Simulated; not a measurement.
# Sr2CuO3: from the listed structure to its properties, part 2 of 3

Aim: for Sr2CuO3, relax cell and atoms, compute bands, density of states and charges and compare with the cell as listed.

DFT PBE+U, scalar-relativistic, plane waves, PAW. The steps go on from the part before.

## Step 3: Full relaxation

Input file input.yaml:

```yaml
crystal:
  lattice:
    - [-1.7425, 1.956, 6.344]
    - [1.7425, -1.956, 6.344]
    - [1.7425, 1.956, -6.344]
  atoms:
    - { symbol: Sr, position: [0.1476, 0.6476, 0.5] }
    - { symbol: Sr, position: [0.8524, 0.3524, 0.5] }
    - { symbol: Cu, position: [0.5, 0.0, 0.5], spin: 0.16 }
    - { symbol: O, position: [0.346, 0.846, 0.5] }
    - { symbol: O, position: [0.654, 0.154, 0.5] }
    - { symbol: O, position: [0.0, 0.0, 0.0] }
basis:
  ecutwfc: 420
kpoints:
  mp_grid: { grid: [14, 14, 14] }
hamiltonian:
  xc: pbe
  hubbard: { sites: [{ species: Cu, l: d, u_eff: 4.0 }] }
scf:
  occupations: { method: gaussian, width: 0.1 }
output:
  forces: true
  stress: true
  eigenvalues: true
  populations: true
magnetization:
  spin_polarized: true
relax:
  adjacent_minimum: "off"
  f_tol: 0.005
  max_steps: 80
  cell: { stress_tol: 0.05 }
```

The run is started by

```sh
$ dft run input.yaml --threads 1 --pin off --max-ram 2560MiB --backend cpu --events-out ev --progress --plain --runs-dir out
```

Log:

```text
Warning: RAYON_NUM_THREADS=1 ignored (pool sized by the plan → 1); use --threads N
basis.fft_grid_basis auto: the FFT boxes are laid along the combinations [[1, 0, 1], [0, 1, 1], [0, 0, 1]] of the cell's own vectors, 3.912, 3.485 and 6.864 Å long. The dense box has 27×24×48 points. Along the cell's own vectors, as sized, it would have 48×48×48, 3.56 times as many. Of the 8 symmetry operations that the crystal satisfies within crystal.symmetry.tolerance (time reversal apart; of a slab, those that keep its plane) the dense box along the cell's own vectors carries 8, and the one as laid loses 6 of those. basis.fft_grid_basis: typed keeps the cell's own vectors: state it where this run's energies or levels are differenced outside the engine with another run's, or held beside a run that keeps those vectors.
Sr: projections on atomic orbitals take those of the free atom [Ar 3d10] 4s2 4p6 5s2, of charge +0.00 (hamiltonian.pseudopotentials.projection_atoms); the dataset's partial waves leave at most 2.8e-6 of an orbital's norm unspanned inside its sphere
Cu: projections on atomic orbitals take those of the free atom [Ne] 3s2 3p6 3d10 4s1, of charge +0.00 (hamiltonian.pseudopotentials.projection_atoms); the dataset's partial waves leave at most 2.0e-6 of an orbital's norm unspanned inside its sphere
O: projections on atomic orbitals take those of the free atom [He] 2s2 2p4, of charge +0.00 (hamiltonian.pseudopotentials.projection_atoms); the dataset's partial waves leave at most 1.9e-8 of an orbital's norm unspanned inside its sphere
Engine: dft, x86_64-unknown-linux-gnu
Pseudopotentials: kind: paw
Pseudopotential: Sr, paw, valence charge 10, recommended cutoff 420 eV (normal), Sr.paw
Pseudopotential: Cu, paw, valence charge 19, recommended cutoff 420 eV (normal), Cu.paw
Pseudopotential: O, paw, valence charge 6, recommended cutoff 420 eV (normal), O.paw
Functional definition: PBE
  parameter kappa = 0.804
  parameter beta = 0.06672455060314922
  exchange = pbe_x(kappa = kappa, mu = beta*pi^2/3)
  correlation = pbe_c(beta = beta)
Crystal: 6 atoms, lattice volume = 86.490 Å³
Basis set: ecut = 420 eV, 1699 PW (Γ), FFT grids on a1+a3, a2+a3, a3, exchange–correlation on 54×48×96 points (8 copies of the dense FFT grid, shifted against one another)
Bands: 35, of which v1, the nominal top of the filled ones, is band 29 counted from 1 (28 counted from 0)
Symmetry: 8 space group operations
Space group: Immm (ITA 71), of the structure as read, at distance tolerance 4.4e-5 Å
Magnetic group: BNS 71.533 (UNI 631), of the structure as read, at distance tolerance 4.4e-5 Å
k-points: 428 of 2744
Non-local potential: Sr, projectors of the file, l = 0: 3, l = 1: 2, l = 2: 2
Non-local potential: Cu, projectors of the file, l = 0: 3, l = 1: 2, l = 2: 3, l = 3: 1
Non-local potential: O, projectors of the file, l = 0: 2, l = 1: 2, l = 2: 1
PAW form: soft (Blöchl's): semilocal exchange-correlation on the pseudo side does not see the compensation charge
PAW one-centre angular grid: Sr, 110 points (default); XC on 64 Gauss nodes
PAW one-centre angular grid: Cu, 590 points (default); XC on 64 Gauss nodes
PAW one-centre angular grid: O, 110 points (default); XC on 64 Gauss nodes
Initial density: superposition of atomic densities (chi_scale 0.1, normalization cell, long waves kept (reshape's long-wave potential 0.07 eV rms))
Starting moments: Σ|m| = 0.16 μB on 1 of 6 sites
Initial wavefunctions: pseudopotential atomic-orbital guess
Functional: x = pbe(κ = 0.804, μ = 0.2195149727645171), c = pbe(β = 0.06672455060314922)
SCF iter   1: F=—  HF=-15422.100497 eV  |F-HF|=—  |Δ(HF+E_count)|=         —  Δρ=5.45e-2 (↑5.45e-2 ↓4.70e-2)  dr2=9.99e0  dr2_m=2.72e-2  M=0.035 μB ∫|m|=0.055 μB  β_m=0.30  ethr=3.10e-3  ⟨swp⟩=8.4  Hψ=155443  notcnv=0
preconditioner: auto → Kerker (q_TF=auto, 2.545 Å⁻¹)  [metal: Δε(μ)=0.005 eV  Ē_g=12.779 eV  σ=0.100 eV  W_gap=0.03  n_scr=24 (ndim 8)  ℏωp=26.8 eV  f_vac=0.000  D(μ)=0.79/eV (n_scr^D=2)]
spin=Collinear: Kerker preconditioning applied to the charge; magnetization (m = ρ↑ − ρ↓) channel mixes plain (no charge-response kernel on spin).
SCF iter   2: F=—  HF=-15421.057277 eV  |F-HF|=—  |Δ(HF+E_count)|=    1.04e0  Δρ=2.50e-2 (↑2.50e-2 ↓2.29e-2)  dr2=3.32e0  dr2_m=2.04e-2  M=0.020 μB ∫|m|=0.035 μB  β_m=0.30  ethr=3.10e-3  ⟨swp⟩=2.9  Hψ=54562  notcnv=0  defer=1453
SCF iter   3: F=—  HF=-15420.555817 eV  |F-HF|=—  |Δ(HF+E_count)|=   5.01e-1  Δρ=1.79e-2 (↑1.79e-2 ↓1.34e-2)  dr2=1.85e0  dr2_m=1.15e-2  M=0.016 μB ∫|m|=0.031 μB  β_m=0.30  ethr=3.10e-3  ⟨swp⟩=2.9  Hψ=44973  notcnv=0  defer=1452
SCF iter   4: F=—  HF=-15420.240266 eV  |F-HF|=—  |Δ(HF+E_count)|=   3.16e-1  Δρ=9.52e-3 (↑8.97e-3 ↓9.52e-3)  dr2=6.33e-1  dr2_m=7.46e-3  M=0.010 μB ∫|m|=0.024 μB  β_m=0.30  ethr=3.10e-3  ⟨swp⟩=2.8  Hψ=40690  notcnv=0  defer=1463
SCF iter   5: F=—  HF=-15420.065111 eV  |F-HF|=—  |Δ(HF+E_count)|=   1.75e-1  Δρ=9.84e-3 (↑6.35e-3 ↓9.84e-3)  dr2=1.42e-1  dr2_m=4.83e-3  M=0.006 μB ∫|m|=0.019 μB  β_m=0.30  ethr=1.11e-3  ⟨swp⟩=3.5  Hψ=57257  notcnv=0  defer=1468
SCF iter   6: F=—  HF=-15420.088117 eV  |F-HF|=—  |Δ(HF+E_count)|=   2.30e-2  Δρ=5.30e-3 (↑2.64e-3 ↓5.30e-3)  dr2=5.10e-2  dr2_m=2.81e-3  M=0.005 μB ∫|m|=0.015 μB  β_m=0.30  ethr=2.49e-4  ⟨swp⟩=2.0  Hψ=36777  notcnv=0  defer=1427
SCF iter   7: F=—  HF=-15420.072275 eV  |F-HF|=—  |Δ(HF+E_count)|=   1.58e-2  Δρ=2.21e-3 (↑2.21e-3 ↓1.95e-3)  dr2=8.80e-3  dr2_m=1.65e-3  M=0.004 μB ∫|m|=0.012 μB  β_m=0.30  ethr=8.95e-5  ⟨swp⟩=2.1  Hψ=40764  notcnv=0  defer=1427
SCF iter   8: F=—  HF=-15420.079806 eV  |F-HF|=—  |Δ(HF+E_count)|=   7.53e-3  Δρ=3.04e-3 (↑3.04e-3 ↓1.14e-3)  dr2=9.20e-3  dr2_m=9.57e-4  M=0.003 μB ∫|m|=0.010 μB  β_m=0.30  ethr=1.54e-5  ⟨swp⟩=2.0  Hψ=53738  notcnv=0  defer=1427
Mixer restart at iter 8: flushing history
spin-set hold released at iteration 8 (site moments contracting): the magnetisation degrees of freedom join the quasi-Newton model from the next iteration; the mixer history was flushed
SCF iter   9: F=—  HF=-15420.080338 eV  |F-HF|=—  |Δ(HF+E_count)|=   5.32e-4  Δρ=1.92e-3 (↑1.92e-3 ↓5.65e-4)  dr2=3.68e-3  dr2_m=5.73e-4  M=0.002 μB ∫|m|=0.009 μB  β_m=0.59  ethr=1.54e-5  ⟨swp⟩=1.0  Hψ=31160  notcnv=0  defer=1430
SCF iter  10: F=—  HF=-15420.081238 eV  |F-HF|=—  |Δ(HF+E_count)|=   9.00e-4  Δρ=1.55e-3 (↑1.55e-3 ↓1.04e-3)  dr2=4.65e-3  dr2_m=5.41e-5  M=0.001 μB ∫|m|=0.004 μB  β_m=0.49  ethr=6.46e-6  ⟨swp⟩=2.1  Hψ=50541  notcnv=0  defer=1428
SCF iter  11: F=—  HF=-15420.080441 eV  |F-HF|=—  |Δ(HF+E_count)|=   7.98e-4  Δρ=3.39e-4 (↑2.12e-4 ↓3.39e-4)  dr2=4.78e-4  dr2_m=6.41e-6  M=0.001 μB ∫|m|=0.002 μB  β_m=0.69  ethr=6.46e-6  ⟨swp⟩=2.1  Hψ=44426  notcnv=0  defer=1442
SCF iter  12: F=—  HF=-15420.080512 eV  |F-HF|=—  |Δ(HF+E_count)|=   7.17e-5  Δρ=1.80e-4 (↑1.27e-4 ↓1.80e-4)  dr2=2.53e-4  dr2_m=2.78e-6  M=0.000 μB ∫|m|=0.001 μB  β_m=0.84  ethr=8.38e-7  ⟨swp⟩=2.0  Hψ=40868  notcnv=0  defer=1467
SCF iter  13: F=—  HF=-15420.080488 eV  |F-HF|=—  |Δ(HF+E_count)|=   2.45e-5  Δρ=1.12e-4 (↑1.12e-4 ↓1.01e-4)  dr2=5.12e-5  dr2_m=6.85e-8  M=0.000 μB ∫|m|=0.000 μB  β_m=0.89  ethr=4.44e-7  ⟨swp⟩=2.2  Hψ=41524  notcnv=0  defer=1467
SCF iter  14: F=—  HF=-15420.080492 eV  |F-HF|=—  |Δ(HF+E_count)|=   4.28e-6  Δρ=7.99e-5 (↑4.48e-5 ↓7.99e-5)  dr2=1.74e-5  dr2_m=3.55e-7  M=-0.000 μB ∫|m|=0.000 μB  β_m=0.94  ethr=8.97e-8  ⟨swp⟩=2.1  Hψ=42459  notcnv=0  defer=1467
SCF iter  15: F=—  HF=-15420.080492 eV  |F-HF|=—  |Δ(HF+E_count)|=   6.44e-7  Δρ=5.33e-5 (↑4.37e-5 ↓5.33e-5)  dr2=6.14e-6  dr2_m=1.04e-7  M=-0.000 μB ∫|m|=0.000 μB  β_m=0.79  ethr=3.05e-8  ⟨swp⟩=2.0  Hψ=40570  notcnv=0  defer=1467
SCF iter  16: F=—  HF=-15420.080490 eV  |F-HF|=—  |Δ(HF+E_count)|=   1.51e-6  Δρ=7.07e-6 (↑6.08e-6 ↓7.07e-6)  dr2=1.25e-7  dr2_m=1.15e-8  M=-0.000 μB ∫|m|=0.000 μB  β_m=0.89  ethr=1.08e-8  ⟨swp⟩=2.0  Hψ=46449  notcnv=0  defer=1467
iter 17 did not close the SCF: its close was put off for a magnetic moment that had not settled (scf_convergence_deferred on its scf_iter line)
SCF iter  17: F=-15420.080490 eV  HF=-15420.080490 eV  |F-HF|=2.96e-9  |Δ(HF+E_count)|=   3.22e-8  Δρ=2.17e-6 (↑1.79e-6 ↓2.17e-6)  dr2=1.46e-8  dr2_m=1.11e-9  M=-0.000 μB ∫|m|=0.000 μB  β_m=0.95  ethr=1.75e-10  ⟨swp⟩=13.1  Hψ=146951  notcnv=0
iter 18 did not close the SCF: its close was put off until two iterations running show no level that it waits for move by more than its bar (scf_convergence_deferred on its scf_iter line)
SCF iter  18: F=-15420.080490 eV  HF=-15420.080490 eV  |F-HF|=8.84e-10  |Δ(HF+E_count)|=   5.60e-9  Δρ=9.14e-7 (↑7.59e-7 ↓9.14e-7)  dr2=2.21e-9  dr2_m=1.35e-11  M=-0.000 μB ∫|m|=0.000 μB  β_m=0.97  ethr=2.56e-11  ⟨swp⟩=2.0  Hψ=96853  notcnv=0
SCF iter  19: F=-15420.080490 eV  HF=-15420.080490 eV  |F-HF|=1.45e-9  |Δ(HF+E_count)|=  6.55e-10  Δρ=9.15e-7 (↑7.00e-7 ↓9.15e-7)  dr2=1.48e-9  dr2_m=1.23e-11  M=0.000 μB ∫|m|=0.000 μB  ethr=3.88e-12  ⟨swp⟩=1.0  Hψ=85468  notcnv=0
WARN: the starting moments were not kept: the SCF closed with an absolute magnetisation of 2.3e-6 μB, where they sum to 0.16 μB in size (1 site). That is at most 0.1 of that sum. Measured as dr2_m measures the in/out step, that magnetisation stands 5.5e-12 eV from none, at or under the dr2_threshold of 1.0e-7 eV: it is no larger than a step whose dr2_m would equal this threshold. The system may hold no moment; this SCF shows only that its start led to no more than that. To try another start: raise the starting moments (crystal.atoms[].spin, magnetization.per_species, magnetization.initial_magnetization, or on a non-collinear deck that types none of these the spinor_matrix: blocks that start its atoms; where the total moment is fixed, keep their sum and leave initial_magnetization as it is; typed ones take the place of any that the run laid by itself, positive ones on a crystal's lanthanoids without a Hubbard term where scf.initial_density.shell_occupations: [] is typed) or, if the notice of its spin-set hold's release reads "site moments contracting" or "site moments show no strong build", lengthen the hold (scf.mixing.spin_hold: { on: { confirm: 4 } }). Each may lead to a state that holds a moment. A second SCF, from the converged charge density, with the starting moments and any scf.initial_density.shell_occupations laid on it anew, would have followed, and was not run: the deck does not ask for one (magnetization.retry_lost_moments is false, the default). To let it run, set magnetization.retry_lost_moments: true and run the deck again, where that key's refused combinations let it; where memory then withholds it, that run's warning says so.
SCF 1 converged in 19 iterations: F = -15420.080490 eV  dr2 = 1.48e-9
relax step   1: F+E_penalty+E_count = -15420.08049013 eV  Δ(F+E_penalty+E_count) = +0.000e0 eV  max|allowed force component| = 3.752e-1 eV/Å  Δτ_max = 0.0000 Å  P = +3.739 GPa  Ω = 86.490 Å³  (19 SCF iters, dr2 threshold 1.00e-7 eV, accepted)
[... from here on, the SCF cycles and remarks between the steps are left out ...]
relax step   2: F+E_penalty+E_count = -15420.05520323 eV  Δ(F+E_penalty+E_count) = +2.529e-2 eV  max|allowed force component| = 5.825e-1 eV/Å  Δτ_max = 0.0620 Å  P = -0.531 GPa  Ω = 90.589 Å³  energy of the carried Pulay correction = -1.119e-2 eV  (11 SCF iters, dr2 threshold 6.00e-7 eV, rejected (line search))
relax step   3: F+E_penalty+E_count = -15420.11583035 eV  Δ(F+E_penalty+E_count) = -3.534e-2 eV  max|allowed force component| = 6.120e-2 eV/Å  Δτ_max = 0.0176 Å  P = -0.039 GPa  Ω = 89.386 Å³  energy of the carried Pulay correction = -7.963e-3 eV  (15 SCF iters, accepted)
relax step   4: F+E_penalty+E_count = -15420.11638900 eV  Δ(F+E_penalty+E_count) = -5.587e-4 eV  max|allowed force component| = 3.520e-2 eV/Å  Δτ_max = 0.0025 Å  P = -0.047 GPa  Ω = 89.370 Å³  energy of the carried Pulay correction = -7.920e-3 eV  (6 SCF iters, dr2 threshold 2.34e-7 eV, accepted)
relax step   5: F+E_penalty+E_count = -15420.11716644 eV  Δ(F+E_penalty+E_count) = -7.774e-4 eV  max|allowed force component| = 1.454e-2 eV/Å  Δτ_max = 0.0060 Å  P = +0.083 GPa  Ω = 89.239 Å³  energy of the carried Pulay correction = -7.565e-3 eV  (6 SCF iters, dr2 threshold 1.58e-7 eV, accepted)
relax step   6: F+E_penalty+E_count = -15420.11697715 eV  Δ(F+E_penalty+E_count) = +1.893e-4 eV  max|allowed force component| = 4.841e-3 eV/Å  Δτ_max = 0.0013 Å  P = -0.012 GPa  Ω = 89.326 Å³  energy of the carried Pulay correction = -7.800e-3 eV  (6 SCF iters, dr2 threshold 1.84e-8 eV, accepted)
relax step   7: F+E_penalty+E_count = -15420.12639016 eV  Δ(F+E_penalty+E_count) = -9.413e-3 eV  max|allowed force component| = 5.071e-3 eV/Å  Δτ_max = 0.0000 Å  P = +0.156 GPa  Ω = 89.326 Å³  stress off target by 2.11e-1 GPa  SCF on the basis re-selected at this cell (its energy is not comparable with the rows above)  (8 SCF iters)
relax step   8: F+E_penalty+E_count = -15420.12608916 eV  Δ(F+E_penalty+E_count) = +3.010e-4 eV  max|allowed force component| = 3.107e-4 eV/Å  Δτ_max = 0.0006 Å  P = +0.005 GPa  Ω = 89.474 Å³  energy of the carried Pulay correction = -3.997e-4 eV  (6 SCF iters, dr2 threshold 1.11e-7 eV, accepted)
relax step   9: F+E_penalty+E_count = -15420.12648765 eV  Δ(F+E_penalty+E_count) = -3.985e-4 eV  max|allowed force component| = 3.193e-4 eV/Å  Δτ_max = 0.0000 Å  P = +0.009 GPa  Ω = 89.474 Å³  stress off target by 1.28e-2 GPa  SCF on the basis re-selected at this cell (its energy is not comparable with the rows above)  (8 SCF iters)
basis re-selected at this cell: Δ(F+E_penalty+E_count) = -3.985e-4 eV, ΔP = +0.003 GPa vs the last step (what re-selecting the basis moved, of the pressure what is left beyond the Pulay correction that the steps carried, after the strain that the cell walked since its last selection, with what the two solves' SCF thresholds leave and, on support functions, any second-order correction that the steps lacked; it is no measure of the basis error at this ecutwfc). This SCF's stress stands 1.28e-2 GPa from its target on what of the cell is left free (relax.cell.stress_tol is 5.00e-2 GPa) and its largest allowed force component is 3.19e-4 eV/Å (relax.f_tol is 5.00e-3 eV/Å): within both
SCF converged after 8 iterations
Magnetization: -0.0000 μB (28.5000 up, 28.5000 down)
Absolute magnetization: 0.0000 μB (∫|ρ↑−ρ↓|, with the PAW one-centre terms)
Spin contamination: 0.0000 ħ² per cell (⟨S²⟩ above its minimum at these occupations)
Per-site moments (μB) at R_I (Å): [(3.541845435442998e-11, 1.0361424781388717), (3.541856614455387e-11, 1.0361424781388717), (-1.0571528487385166e-9, 0.8171179518862144), (-1.421890573809601e-11, 0.8171179518862144), (-1.421878594479413e-11, 0.8171179518862146), (-2.628436932880458e-10, 0.8210697511929412)]
Free energy (F): -15420.126488 eV
Harris-Foulkes:  -15420.126488 eV  (|F-HF|=7.28e-12)
Internal energy: -15420.125547 eV  (E = F + TS)
E sigma→0 (E₀):  -15420.126017 eV
Entropy (-TS):   -0.000941 eV (-0.157 meV/atom)
Fermi energy:    9.625854 eV
--- Per-component energies (eV) ---
  E_band       = -600.166876
  E_kinetic    = 1316.428574
  E_local      = -8135.178137  (includes V_loc(G=0)·N_el)
  E_nonlocal   = 940.883298
  E_hartree    = 3330.589361
  E_xc         = -660.101118
  E_vxc        = -725.442094  (∫ρ·V_xc dr)
  E_hubbard    = 0.785644  (on-site DFT+U / exact-exchange correction)
  E_vhub       = -17.488287  (the Hubbard potential's part of the band-sum identity)
  E_paw        = -7526.262924  (= ΣΔE_a)
  E_vpaw       = -640.556675  (= ΣTr[D̂ρ^β])
  E_aug_tail   = 0.007619  (compensation charges beyond the density's cutoff)
  E_ewald      = -4687.277864
  E_smearing   = -0.000941  (= −TS)
  E_closure    = -0.000000  (closes the sum)
  Σ components = -15420.126488   (vs F -15420.126488, Δ=0.00e0)
--- Forces (eV/Å), atoms counted from 1 ---
  atom   1  Sr     0.00000000     0.00000000     0.00030161
  atom   2  Sr     0.00000000     0.00000000    -0.00030161
  atom   3  Cu     0.00000000     0.00000000     0.00000000
  atom   4  O      0.00000000     0.00000000     0.00031929
  atom   5  O      0.00000000     0.00000000    -0.00031929
  atom   6  O      0.00000000     0.00000000     0.00000000
  max |Σ_I F_I| component: 3.16e-30 eV/Å
--- Stress (GPa, compression-positive) ---
        0.012820       0.000000       0.000000
        0.000000       0.011832       0.000000
        0.000000       0.000000       0.001704
  P = ⅓ Tr σ = 0.0088 GPa (0.088 kbar)
--- Band table (eV; the first three rows and the last of 856) ---
  k-point 0 ↑: bands = ["-102.3447", "-59.7969", "-59.7846", "-59.5991", "-23.9575", "-23.8711", "-8.4802", "-7.5667", "-7.3249", "-6.0263", "-5.8708", "-5.7576", "-5.6752", "-5.5893", "-5.3758", "4.8886", "5.2359", "5.3991", "5.5961", "5.6216", "5.6492", "6.0959", "6.9542", "7.8988", "8.0759", "8.0881", "8.1191", "8.2421", "8.3358", "11.4243", "13.1320", "13.6837", "15.4326", "15.4966", "15.8162"]
[... 3 lines left out ...]
Occupation matrices written to <dir>
--- Relaxed structure (7 steps of the walk, 6 accepted, 2 SCFs on fresh bases) ---
  F+E_penalty+E_count = -15420.12648765 eV   max|allowed force component| = 3.193e-4 eV/Å   (the final SCF, on the basis selected at the relaxed cell)
  cell:  # Å, volume = 89.4740 Å³
    - [-1.767591478202569, 1.9904721241041003, 6.357682142319006]
    - [1.767591478202569, -1.9904721241041003, 6.357682142319006]
    - [1.767591478202569, 1.9904721241041003, -6.357682142319006]
  atoms:
    - { symbol: Sr, position: [0.1466674129765623, 0.6466674129765623, 0.5] }
    - { symbol: Sr, position: [0.8533325870234378, 0.3533325870234378, 0.5000000000000001] }
    - { symbol: Cu, position: [0.5000000000000001, 2.0593953622394414e-19, 0.5000000000000001] }
    - { symbol: O, position: [0.3442127209075839, 0.844212720907584, 0.5000000000000001] }
    - { symbol: O, position: [0.6557872790924162, 0.15578727909241613, 0.5000000000000001] }
    - { symbol: O, position: [3.7028762721499485e-20, 3.7028762721499473e-20, 1.0323282285734562e-35] }
--- Löwdin populations: 6 sites ---
  site symbol       q [e]    m [muB]
     0     Sr      8.3311     0.0000
     1     Sr      8.3311     0.0000
     2     Cu     18.1706    -0.0000
     3      O      7.1855     0.0000
     4      O      7.1855     0.0000
     5      O      7.1115    -0.0000
  spilling = 0.012011 (of n_electrons = 57.000000)
```

It took 14 min on 1 thread of an x86-64 CPU, shared host; peak memory 2.5 GiB.

The steps of the relaxation:

| step | E - E(step 1) (eV/cell) | largest force component (eV/Å) | pressure (GPa) | volume (Å³) |
| --- | --- | --- | --- | --- |
| 1 | 0.0000 | 0.3752 | 3.74 | 86.49 |
| 2 | 0.0253 | 0.5825 | -0.53 | 90.59 |
| 3 | -0.0353 | 0.0612 | -0.04 | 89.39 |
| 4 | -0.0359 | 0.0352 | -0.05 | 89.37 |
| 5 | -0.0367 | 0.0145 | 0.08 | 89.24 |
| 6 | -0.0365 | 0.0048 | -0.01 | 89.33 |
| 7 | -0.0459 | 0.0051 | 0.16 | 89.33 |
| 8 | -0.0456 | 0.0003 | 0.01 | 89.47 |
| 9 | -0.0460 | 0.0003 | 0.01 | 89.47 |

Step 1 is the start. Steps 7, 9 each repeat the geometry before them on a plane-wave basis chosen anew, so the energy can jump there without any move. Step 2 was tried and not accepted.

Lengths and angles in the start's conventional setting:

|  | before | after | change |
| --- | --- | --- | --- |
| a (Å) | 3.485 | 3.535 | +1.4 % |
| b (Å) | 3.912 | 3.981 | +1.8 % |
| c (Å) | 12.688 | 12.715 | +0.2 % |
| volume (Å³/atom) | 14.41 | 14.91 | +3.5 % |
| shortest distance (Å) | 1.954 | 1.981 | +1.4 % |
| space group (0.01 Å) | Immm | Immm | same |

The run keeps the 8 symmetry operations of the start, so it could not have lowered the symmetry.

Site by site:

```tsv
atom	Löwdin electrons
Sr1	8.33
Sr2	8.33
Cu3	18.17
O4	7.19
O5	7.19
O6	7.11
```

The Löwdin counts miss 0.68 of the 57 electrons, which the atomic orbitals do not span, so they are no charges.

(Part 2 of 3 ends here.)
